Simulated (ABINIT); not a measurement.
# In2Au (Fm-3m) in ABINIT: notebook

One crystal, In2Au, is run at these levels: LDA; tasks: relaxation of cell and atoms, single point.

Program: ABINIT 10.8.3 (patched build). These are calculated values, not measurements. Logs are shortened: lines on timing, memory, paths and dates and some standing lists are left out, and cuts for length are marked. The log counts tension as positive stress, the text compression.

### Step 1. The crystal as given

The structure is cubic, space group Fm-3m (No. 225). The conventional cell has a = 6.502 Å, b = 6.502 Å, c = 6.502 Å, α = 90.00°, β = 90.00°, γ = 90.00°. Around Au (site symmetry m-3m) lie 8 In at 2.82 Å. Around In (site symmetry -43m) lie 4 Au at 2.82 Å.

### Step 2. Relaxation of cell and atoms, LDA

File run.abi:

```
# Pseudopotentials
pp_dirpath "./"
pseudos "Au.hgh, In.hgh"

# Structure
acell 8.6882204988 8.6882204988 8.6882204988
rprim
     0.0000000000     0.7071067812     0.7071067812
     0.7071067812     0.0000000000     0.7071067812
     0.7071067812     0.7071067812     0.0000000000
ntypat 2
znucl 79 49
natom 3
typat 1 2 2
chkprim 0
chksymtnons 0
tolsym 1.0e-6
xred
            0.0            0.0            0.0
            3/4            3/4            3/4
            1/4            1/4            1/4

# Plane-wave basis
ecut 15.0
ecutsm 0.5

# k points
kptopt 1
ngkpt 5 5 5
nshiftk 1
shiftk 0.0 0.0 0.0

# Exchange and correlation
ixc 7

# Bands and occupations
nband 8
occopt 3
tsmear 0.05 eV

# SCF cycle
nstep 80
tolvrs 1.0e-12

# Output
iomode 3
prteig 0
prtebands 0
prtwf 0
prtden 0

# Relaxation
ionmov 2
optcell 2
ntime 50
tolmxf 2.0e-5
dilatmx 1.08
```

Potentials or basis: HGH LDA.

On the command line:

```console
> mpirun --bind-to none -np 4 abinit run.abi > log 2>&1
```

run.abo:

```text
.Version 10.8.3 of ABINIT
 Symmetries : space group Fm -3 m (#225); Bravais cF (face-center cubic)
================================================================================
 Values of the parameters that define the memory need of the present run
     intxc =       0    ionmov =       2      iscf =       7    lmnmax =       6
     lnmax =       6     mgfft =      36  mpssoang =       3    mqgrid =    3001
     natom =       3  nloc_mem =       1    nspden =       1   nspinor =       1
    nsppol =       1      nsym =      48    n1xccc =       0    ntypat =       2
    occopt =       3   xclevel =       1
       mpw =        1628          nfft =       46656          nkpt =          10
================================================================================
================================================================================

--------------------------------------------------------------------------------
------------- Echo of variables that govern the present computation ------------
--------------------------------------------------------------------------------
 -outvars: echo values of preprocessed input variables --------
            acell      8.6882204988E+00  8.6882204988E+00  8.6882204988E+00 Bohr
              amu      1.96966540E+02  1.14820000E+02
          chkprim           0
      chksymtnons           0
          dilatmx      1.08000000E+00
             ecut      1.50000000E+01 Hartree
           ecutsm      5.00000000E-01 Hartree
           ionmov           2
              ixc           7
         kptrlatt        5    0    0      0    5    0      0    0    5
          kptrlen      4.34411025E+01
            natom           3
            nband           8
            ngfft          36      36      36
             nkpt          10
            nstep          80
             nsym          48
            ntime          50
           ntypat           2
           occopt           3
          optcell           2
           prtden           0
        prtebands           0
           prteig           0
            prtwf           0
            rprim      0.0000000000E+00  7.0710678120E-01  7.0710678120E-01
                       7.0710678120E-01  0.0000000000E+00  7.0710678120E-01
                       7.0710678120E-01  7.0710678120E-01  0.0000000000E+00
          spgroup         225
           tolmxf      2.00000000E-05
           tolsym      1.00000000E-06
           tolvrs      1.00000000E-12
           tsmear      1.83746611E-03 Hartree
            typat      1  2  2
           xangst      0.0000000000E+00  0.0000000000E+00  0.0000000000E+00
                       4.8764999968E+00  4.8764999968E+00  4.8764999968E+00
                       1.6254999989E+00  1.6254999989E+00  1.6254999989E+00
            xcart      0.0000000000E+00  0.0000000000E+00  0.0000000000E+00
                       9.2152494469E+00  9.2152494469E+00  9.2152494469E+00
                       3.0717498156E+00  3.0717498156E+00  3.0717498156E+00
             xred      0.0000000000E+00  0.0000000000E+00  0.0000000000E+00
                       7.5000000000E-01  7.5000000000E-01  7.5000000000E-01
                       2.5000000000E-01  2.5000000000E-01  2.5000000000E-01
            znucl       79.00000   49.00000

================================================================================

 chkinp: Checking input parameters for consistency.

================================================================================
== DATASET  1 ==================================================================

--- !DatasetInfo
iteration_state: {dtset: 1, }
dimensions: {natom: 3, nkpt: 10, mband: 8, nsppol: 1, nspinor: 1, nspden: 1, mpw: 1628, }
cutoff_energies: {ecut:  15.0, pawecutdg:  -1.0, }
electrons: {nelect:   7.00000000E+00, charge:   0.00000000E+00, occopt:   3.00000000E+00, tsmear:   1.83746611E-03, }
meta: {optdriver: 0, ionmov: 2, optcell: 2, iscf: 7, paral_kgb: 0, }
...

 Exchange-correlation functional for the present dataset will be:
  LDA: Perdew-Wang 92 LSD fit to Ceperley-Alder data - ixc=7
  J.P.Perdew and Y.Wang, PRB 45, 13244 (1992)

 Real(R)+Recip(G) space primitive vectors, cartesian coordinates (Bohr,Bohr^-1):
 R(1)=  0.0000000  6.1434996  6.1434996  G(1)= -0.0813868  0.0813868  0.0813868
 R(2)=  6.1434996  0.0000000  6.1434996  G(2)=  0.0813868 -0.0813868  0.0813868
[... 27 lines left out ...]

 pspatm : COMMENT -
  the projectors are not normalized,
  so that the KB energies are not consistent with
  definition in PRB44, 8503 (1991).
  However, this does not influence the results obtained hereafter.

   4.65089145E+01                                ecore*ucvol(ha*bohr**3)
--------------------------------------------------------------------------------

================================================================================

=== [ionmov= 2] Broyden-Fletcher-Goldfarb-Shanno method (forces)
================================================================================

--- Iteration: ( 1/50) Internal Cycle: (1/1)
--------------------------------------------------------------------------------

---SELF-CONSISTENT-FIELD CONVERGENCE--------------------------------------------
[... 288 lines left out ...]
  0.00000000000000E+00  4.51519530645264E+00  4.51519530645264E+00
  4.51519530645264E+00  0.00000000000000E+00  4.51519530645264E+00
  4.51519530645264E+00  4.51519530645264E+00  0.00000000000000E+00
 Unitary Cell Volume (ucvol) [Bohr^3]=  1.84102470979239E+02
 Angles (23,13,12)= [degrees]
  6.00000000000000E+01  6.00000000000000E+01  6.00000000000000E+01
 Lengths [Bohr]
  6.38545043914867E+00  6.38545043914867E+00  6.38545043914867E+00
 Stress tensor in cartesian coordinates (strten) [Ha/bohr^3]
 -5.33273143045671E-03  0.00000000000000E+00  0.00000000000000E+00
  0.00000000000000E+00 -5.33273143045671E-03  0.00000000000000E+00
  0.00000000000000E+00  0.00000000000000E+00 -5.33273143045671E-03
 Total energy (etotal) [Ha]= -4.69835795055579E+00

 Difference of energy with previous step (new-old):
           Absolute (Ha)= 1.57707E-01
           Relative     = 3.30124E-02

--- Iteration: ( 4/50) Internal Cycle: (1/1)
--------------------------------------------------------------------------------

---SELF-CONSISTENT-FIELD CONVERGENCE--------------------------------------------
[... 507 lines left out ...]
 Difference of energy with previous step (new-old):
           Absolute (Ha)=-3.82451E-08
           Relative     =-7.75738E-09

 At Broyd/MD step   8, gradients are converged :
  max grad (force/stress) = 6.0013E-07 < tolmxf= 2.0000E-05 ha/bohr (free atoms)

================================================================================

 ----iterations are completed or convergence reached----

 Mean square residual over all n,k,spin=   59.323E-16; max=  42.129E-14
 reduced coordinates (array xred) for    3 atoms
       0.000000000000      0.000000000000      0.000000000000
       0.750000000000      0.750000000000      0.750000000000
       0.250000000000      0.250000000000      0.250000000000
 rms dE/dt=  0.0000E+00; max dE/dt=  0.0000E+00; dE/dt below (all hartree)
    1       0.000000000000      0.000000000000      0.000000000000
    2       0.000000000000      0.000000000000      0.000000000000
    3       0.000000000000      0.000000000000      0.000000000000

 cartesian coordinates (angstrom) at end:
    1      0.00000000000000     0.00000000000000     0.00000000000000
    2      4.23133844067589     4.23133844067589     4.23133844067589
    3      1.41044614689196     1.41044614689196     1.41044614689196

 cartesian forces (hartree/bohr) at end:
    1     -0.00000000000000    -0.00000000000000    -0.00000000000000
    2     -0.00000000000000    -0.00000000000000    -0.00000000000000
    3     -0.00000000000000    -0.00000000000000    -0.00000000000000
 frms,max,avg= 0.0000000E+00 0.0000000E+00   0.000E+00  0.000E+00  0.000E+00 h/b

 cartesian forces (eV/Angstrom) at end:
    1     -0.00000000000000    -0.00000000000000    -0.00000000000000
    2     -0.00000000000000    -0.00000000000000    -0.00000000000000
    3     -0.00000000000000    -0.00000000000000    -0.00000000000000
 frms,max,avg= 0.0000000E+00 0.0000000E+00   0.000E+00  0.000E+00  0.000E+00 e/A
 length scales=  7.538767846336  7.538767846336  7.538767846336 bohr
              =  3.989344139863  3.989344139863  3.989344139863 angstroms
 Fermi (or HOMO) energy (hartree) =   0.19684   Average Vxc (hartree)=  -0.32389
 Eigenvalues (hartree) for nkpt=  10  k points:
 kpt#   1, nband=  8, wtk=  0.00800, kpt=  0.0000  0.0000  0.0000 (reduced coord)
  -0.31959    0.26891    0.26891    0.26891    0.40327    0.40327    0.40327    0.41301
      occupation numbers for kpt#   1
   2.00000    0.00000    0.00000    0.00000    0.00000    0.00000    0.00000    0.00000
 prteigrs : prtvol=0 or 1, do not print more k-points.

--- !EnergyTerms
iteration_state     : {dtset: 1, itime: 8, icycle: 1, }
comment             : Components of total free energy in Hartree
kinetic             :  2.06535054318980E+00
hartree             :  5.44976480444459E-02
xc                  : -1.82192569068825E+00
Ewald energy        : -5.45662391107048E+00
psp_core            :  1.53514744062399E-01
local_psp           :  1.72614099883011E-01
non_local_psp       : -9.71077265639192E-02
internal            : -4.92968029314298E+00
'-kT*entropy'       : -4.75897287658074E-04
total_energy        : -4.93015619043064E+00
total_energy_eV     : -1.34156384350822E+02
band_energy         : -1.24225492594563E-01
...

 Cartesian components of stress tensor (hartree/bohr^3)
  sigma(1 1)=  6.00127454E-09  sigma(3 2)=  0.00000000E+00
  sigma(2 2)=  6.00127454E-09  sigma(3 1)=  0.00000000E+00
  sigma(3 3)=  6.00127454E-09  sigma(2 1)=  0.00000000E+00

-Cartesian components of stress tensor (GPa)         [Pressure= -1.7656E-04 GPa]
- sigma(1 1)=  1.76563593E-04  sigma(3 2)=  0.00000000E+00
- sigma(2 2)=  1.76563593E-04  sigma(3 1)=  0.00000000E+00
- sigma(3 3)=  1.76563593E-04  sigma(2 1)=  0.00000000E+00

== END DATASET(S) ==============================================================
================================================================================

 -outvars: echo values of variables after computation  --------
            acell      7.5387678463E+00  7.5387678463E+00  7.5387678463E+00 Bohr
           etotal     -4.9301561904E+00
            fcart     -0.0000000000E+00 -0.0000000000E+00 -0.0000000000E+00
                      -0.0000000000E+00 -0.0000000000E+00 -0.0000000000E+00
                      -0.0000000000E+00 -0.0000000000E+00 -0.0000000000E+00
            rprim      0.0000000000E+00  7.0710678119E-01  7.0710678119E-01
                       7.0710678119E-01  0.0000000000E+00  7.0710678119E-01
                       7.0710678119E-01  7.0710678119E-01  0.0000000000E+00
           strten      6.0012745415E-09  6.0012745414E-09  6.0012745414E-09
                       0.0000000000E+00  0.0000000000E+00  0.0000000000E+00
           xangst      0.0000000000E+00  0.0000000000E+00  0.0000000000E+00
                       4.2313384407E+00  4.2313384407E+00  4.2313384407E+00
                       1.4104461469E+00  1.4104461469E+00  1.4104461469E+00
             xred      0.0000000000E+00  0.0000000000E+00  0.0000000000E+00
                       7.5000000000E-01  7.5000000000E-01  7.5000000000E-01
                       2.5000000000E-01  2.5000000000E-01  2.5000000000E-01
 Calculation completed.
```

Wall time 21 s (4 MPI ranks of AMD EPYC, shared host); peak memory 0.24 GiB.

Results:

```
Free energy                            : -134.1564 eV
Relaxed volume                         : 14.96 Å³/atom
Relaxed cell                           : a = 3.989 Å, b = 3.989 Å, c = 3.989 Å, α = 60.00°, β = 60.00°, γ = 60.00°
Space group after relaxing (to 0.05 Å) : Fm-3m (No. 225)
Energy gained by relaxing              : 980.6 meV/atom
Ionic steps                            : 8
Pressure after relaxing                : 0.0 GPa
Band gap on the k mesh                 : none (metal or under the smearing width)
```

The path:
| step | energy change (eV) | largest force (eV/Å) | pressure (GPa) | volume (Å³) |
| --- | --- | --- | --- | --- |
| 1 | 0.0000 | 0.0000 | -27.03 | 68.72 |
| 2 | -0.9256 | 0.0000 | -26.33 | 63.19 |
| 3 | 3.3659 | 0.0000 | 156.89 | 27.28 |
| 4 | -2.6069 | 0.0000 | -15.56 | 51.10 |
| 5 | -2.9091 | 0.0000 | -5.62 | 46.70 |
| 6 | -2.9409 | 0.0000 | 0.93 | 44.62 |
| 7 | -2.9417 | 0.0000 | -0.03 | 44.90 |
| 8 | -2.9417 | 0.0000 | 0.00 | 44.89 |

Final structure:
```
CELL_PARAMETERS angstrom
0.00000 2.82089 2.82089
2.82089 0.00000 2.82089
2.82089 2.82089 0.00000
ATOMIC_POSITIONS crystal
Au 0.00000 0.00000 0.00000
In 0.75000 0.75000 0.75000
In 0.25000 0.25000 0.25000
```

Caveat: the volume moved by over 15 %; the volume moved by -35 % from the deposited cell, more than functionals usually miss; HGH potentials are hard and often keep d shells in the core, so these values are rough. LDA usually gives volumes a few per cent too small.

### Step 3. Single point, LDA (cell relaxed)

File run.abi:

```
# Pseudopotentials
pp_dirpath "./"
pseudos "Au.hgh, In.hgh"

# Structure
acell 3*1.0 Angstrom
rprim
     0.0000000000     2.8208923000     2.8208923000
     2.8208923000     0.0000000000     2.8208923000
     2.8208923000     2.8208923000     0.0000000000
ntypat 2
znucl 79 49
natom 3
typat 1 2 2
xred
     0.0000000000     0.0000000000     0.0000000000
     0.7500000000     0.7500000000     0.7500000000
     0.2500000000     0.2500000000     0.2500000000
chkprim 0
chksymtnons 0
tolsym 1.0e-6

# Plane-wave basis
ecut 15.0

# k points
kptopt 1
ngkpt 5 5 5
nshiftk 1
shiftk 0.0 0.0 0.0

# Exchange and correlation
ixc 7

# Bands and occupations
nband 8
occopt 3
tsmear 0.05 eV

# SCF cycle
nstep 100
tolvrs 1.0e-10

# Output
iomode 3
prtwf 0
prteig 0
prtebands 0
enunit 1
prtden 1
prtvha 1
prtvclmb 1
prtpot 1
prtelf 1
```

Potentials or basis: HGH LDA.

On the command line:

```console
> mpirun --bind-to none -np 4 abinit run.abi > log 2>&1
```

Run time: 2.4 s. Hardware: 4 MPI ranks of AMD EPYC, shared host; peak memory 0.28 GiB.

The run converged. Its results:

```yaml
Free_energy: -134.1565 eV
Pressure: 0.0 GPa
Band_gap_on_the_k_mesh: none (metal or under the smearing width)
Valence_electrons_inside_the_program's_atomic_spheres: Au 0.60; In 0.77
```

Levels at points of the mesh, in eV from the Fermi level:
```csv
k point,band 1,band 2,band 3,band 4,band 5,band 6
"(0.00, 0.00, 0.00)",-14.05,1.96,1.96,1.96,5.62,5.62
```

Caveat: the k mesh is coarse (spacing up to 0.39 Å⁻¹), so the values aren't converged; HGH potentials are hard and often keep d shells in the core, so these values are rough.

### Step 4. Relaxation of cell and atoms, LDA

File run.abi:

```
# Pseudopotentials
pp_dirpath "./"
pseudos "Au.upf, In.upf"

# Structure
acell 3*1.0
rprim
     0.0000000000     6.1434996312     6.1434996312
     6.1434996312     0.0000000000     6.1434996312
     6.1434996312     6.1434996312     0.0000000000
ntypat 2
znucl 79 49
natom 3
typat 1 2 2
chkprim 0
chksymtnons 0
tolsym 1.0e-6
xred
            0.0            0.0            0.0
            3/4            3/4            3/4
            1/4            1/4            1/4

# Plane-wave basis
ecut 35.0
ecutsm 0.5

# k points
kptopt 1
ngkpt 5 5 5
nshiftk 1
shiftk 0.0 0.0 0.0

# Exchange and correlation
ixc 7

# Bands and occupations
nband 27
occopt 3
tsmear 0.05 eV

# SCF cycle
nstep 80
tolvrs 1.0e-12

# Output
iomode 3
prteig 0
prtebands 0
prtwf 0
prtden 0

# Relaxation
ionmov 2
optcell 2
ntime 50
tolmxf 2.0e-5
dilatmx 1.08
```

Potentials or basis: PseudoDojo NC SR LDA v0.4.1 standard.

On the command line:

```console
> mpirun --bind-to none -np 4 abinit run.abi > log 2>&1
```

Wall time 2.1 min (4 MPI ranks of Arm Neoverse N1, shared host); peak memory 0.36 GiB.

It converged, with:

```yaml
Free_energy: -7621.4206 eV
Relaxed_volume: 22.57 Å³/atom
Relaxed_cell: a = 4.575 Å, b = 4.575 Å, c = 4.575 Å, α = 60.00°, β = 60.00°, γ = 60.00°
Space_group_after_relaxing_to_0.05_Å: Fm-3m (No. 225)
Energy_gained_by_relaxing: 1.1 meV/atom
Ionic_steps: 4
Pressure_after_relaxing: 0.0 GPa
Band_gap_on_the_k_mesh: none (metal or under the smearing width)
```

The path:
```csv
step,energy change (eV),largest force (eV/Å),pressure (GPa),volume (Å³)
1,0.0000,0.0000,-1.09,68.72
2,-0.0014,0.0000,-0.84,68.49
3,-0.0034,0.0000,-0.01,67.73
4,-0.0034,0.0000,0.00,67.72
```

Final structure:
```xyz
3
Lattice="0.0000 3.2351 3.2351 3.2351 0.0000 3.2351 3.2351 3.2351 0.0000" Properties=species:S:1:pos:R:3 pbc="T T T"
Au    0.0000    0.0000    0.0000
In    4.8526    4.8526    4.8526
In    1.6175    1.6175    1.6175
```

Spin-orbit coupling is left out, which matters for the levels of Au. LDA usually gives volumes a few per cent too small.

(Continued in part 2 of 2.)
